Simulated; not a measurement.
**Molecular dynamics of LiTl8I8, charge +1**

The input (input.yaml):

```yaml
crystal:
  lattice:
    - [2.291, 6.46, 5.251]
    - [2.291, -6.46, 5.251]
    - [9.164, 0.0, 0.0]
  atoms:
    - { symbol: Tl, position: [0.0281925, 0.23218036, 0.18708488] }
    - { symbol: Tl, position: [0.49902772, 0.25477673, 0.10562495] }
    - { symbol: I, position: [0.7740769, 0.49682863, 0.18030198] }
    - { symbol: I, position: [0.74737486, 0.0065485, 0.06626089] }
    - { symbol: Tl, position: [0.01604229, 0.24106629, 0.68340065] }
    - { symbol: Tl, position: [0.50109487, 0.25288202, 0.517616] }
    - { symbol: I, position: [0.74546982, 0.48759804, 0.6942292] }
    - { symbol: I, position: [0.74903528, 0.00566798, 0.55650294] }
    - { symbol: Tl, position: [0.52369942, 0.72497446, 0.43404381] }
    - { symbol: Tl, position: [0.98902772, 0.7665844, 0.31055096] }
    - { symbol: I, position: [0.25961653, 0.98098132, 0.44160195] }
    - { symbol: I, position: [0.24595961, 0.50788686, 0.31198138] }
    - { symbol: Tl, position: [0.51175622, 0.73966975, 0.94024385] }
    - { symbol: Tl, position: [0.96576628, 0.78988448, 0.81212967] }
    - { symbol: I, position: [0.26991352, 1.01485526, 0.92646583] }
    - { symbol: I, position: [0.22390565, 0.53141625, 0.8109727] }
    - { symbol: Li, position: [0.42794451, 0.33419199, 0.80882896] }
total_charge: 1
basis:
  ecutwfc: 420.0
kpoints:
  mp_grid: { grid: [2, 2, 2] }
hamiltonian:
  xc: pbe
  dispersion: d3bj
scf:
  occupations: { method: fermi_dirac, width: 0.05 }
  lower_state_search: "off"
md:
  timestep: 1
  n_steps: 260
  ensemble: nve
  temperature: 3000.0
  initial_velocities: maxwell_boltzmann
  seed: 394390
```

Launched with:

```bash
$ dft run input.yaml --threads 4 --pin off --max-ram 10240MiB --backend cpu --events-out ev --progress --plain --runs-dir out
```

It starts from a relaxed structure.

Output, in part (warnings, step lines):

```
WARN: dispersion: an atom stands within reach of a switch of its C6 between two reference coordination numbers of its element: through that C6 alone, e_disp changes by 0.025 eV or more while the distances to its neighbours run over a stretch of 0.05 Å that contains this geometry (sites counted from …
md step     0: t =     0.00 fs  T =  3000.0 K  F+E_penalty+E_count = -151884.16432843 eV  E_kin = 6.204480 eV  conserved = -151877.95984848 eV  (9 SCF iters)
md step     1: t =     1.00 fs  T =  2997.8 K  F+E_penalty+E_count = -151884.15973725 eV  E_kin = 6.199899 eV  conserved = -151877.95983811 eV  (6 SCF iters)
md step     2: t =     2.00 fs  T =  2990.9 K  F+E_penalty+E_count = -151884.14555079 eV  E_kin = 6.185721 eV  conserved = -151877.95982976 eV  (6 SCF iters)
md step     3: t =     3.00 fs  T =  2979.5 K  F+E_penalty+E_count = -151884.12188431 eV  E_kin = 6.162060 eV  conserved = -151877.95982396 eV  (6 SCF iters)
md step     4: t =     4.00 fs  T =  2963.5 K  F+E_penalty+E_count = -151884.08886725 eV  E_kin = 6.129050 eV  conserved = -151877.95981715 eV  (6 SCF iters)
md step     5: t =     5.00 fs  T =  2943.1 K  F+E_penalty+E_count = -151884.04669129 eV  E_kin = 6.086885 eV  conserved = -151877.95980636 eV  (4 SCF iters)
md step     6: t =     6.00 fs  T =  2918.5 K  F+E_penalty+E_count = -151883.99568285 eV  E_kin = 6.035898 eV  conserved = -151877.95978489 eV  (3 SCF iters)
md step     7: t =     7.00 fs  T =  2889.8 K  F+E_penalty+E_count = -151883.93639385 eV  E_kin = 5.976652 eV  conserved = -151877.95974148 eV  (3 SCF iters)
[... lines left out ...]
md step   259: t =   259.00 fs  T =  1016.5 K  F+E_penalty+E_count = -151880.06128068 eV  E_kin = 2.102184 eV  conserved = -151877.95909622 eV  (3 SCF iters)
md step   260: t =   260.00 fs  T =  1024.9 K  F+E_penalty+E_count = -151880.07881450 eV  E_kin = 2.119646 eV  conserved = -151877.95916875 eV  (6 SCF iters)
```

The steps, from the saved trajectory:

```csv
time (fs),T (K),potential energy less start (eV),conserved less start (meV/atom)
0,3000,0.000,0.00
8,2858,0.295,0.01
16,2590,0.850,0.08
24,2596,0.836,0.02
32,2522,0.989,0.00
40,2212,1.631,0.07
48,2117,1.827,0.04
56,2099,1.864,0.02
64,1919,2.236,0.04
72,1682,2.726,0.04
80,1448,3.211,0.04
88,1226,3.670,0.05
96,1112,3.906,0.06
104,1143,3.842,0.05
112,1261,3.597,0.04
120,1390,3.330,0.04
128,1468,3.170,0.04
136,1518,3.065,0.05
144,1585,2.928,0.05
152,1673,2.746,0.05
160,1760,2.565,0.04
168,1771,2.542,0.01
176,1565,2.969,0.03
184,1442,3.223,0.09
192,1662,2.767,-0.01
200,1618,2.857,0.01
208,1420,3.268,0.08
216,1471,3.162,0.03
224,1514,3.073,0.03
232,1407,3.296,0.04
240,1218,3.687,0.04
248,1033,4.070,0.06
256,994,4.150,0.06
```

The run went to its last step. The conserved energy stayed within 0.11 meV per atom of its start (net change 0.04 meV per atom), so the integration is sound. Over the second half the temperature averaged 0.49 of the 3000 K drawn at the start: a run that starts near a minimum puts about half its kinetic energy into the potential. A run of 0.26 ps of so small a system gives no equilibrium averages. Limits of this set-up: a small cell, in which the defect meets its images, charged cell in a uniform background, uncorrected.

Mean squared displacements from the first frame to the last, about the centre of mass: Tl 0.76 Å², I 0.52 Å², Li 2.83 Å².

Last frame:

```xyz
17
Lattice="2.2910 6.4600 5.2510 2.2910 -6.4600 5.2510 9.1640 0.0000 0.0000" Properties=species:S:1:pos:R:3
Tl 1.635 -1.226 1.586
Tl 3.114 0.690 3.558
I 4.322 2.325 6.467
I 2.188 4.309 4.495
Tl 6.920 -1.482 1.324
Tl 6.444 0.851 2.850
I 9.371 2.092 7.287
I 6.686 4.684 4.143
Tl 6.863 -0.570 7.066
Tl 6.637 1.146 9.883
I 6.532 -3.984 6.462
I 4.420 -2.037 3.123
Tl 12.269 -1.640 6.590
Tl 11.952 1.555 8.743
I 11.586 -4.529 6.965
I 8.459 -1.615 4.277
Li 10.052 2.031 3.998
```

Time of the run: 19 min on 4 threads of Intel(R) Xeon(R) Platinum 8375C CPU @ 2.90GHz (Ice Lake) (shared host), peak memory 2.6 GiB.
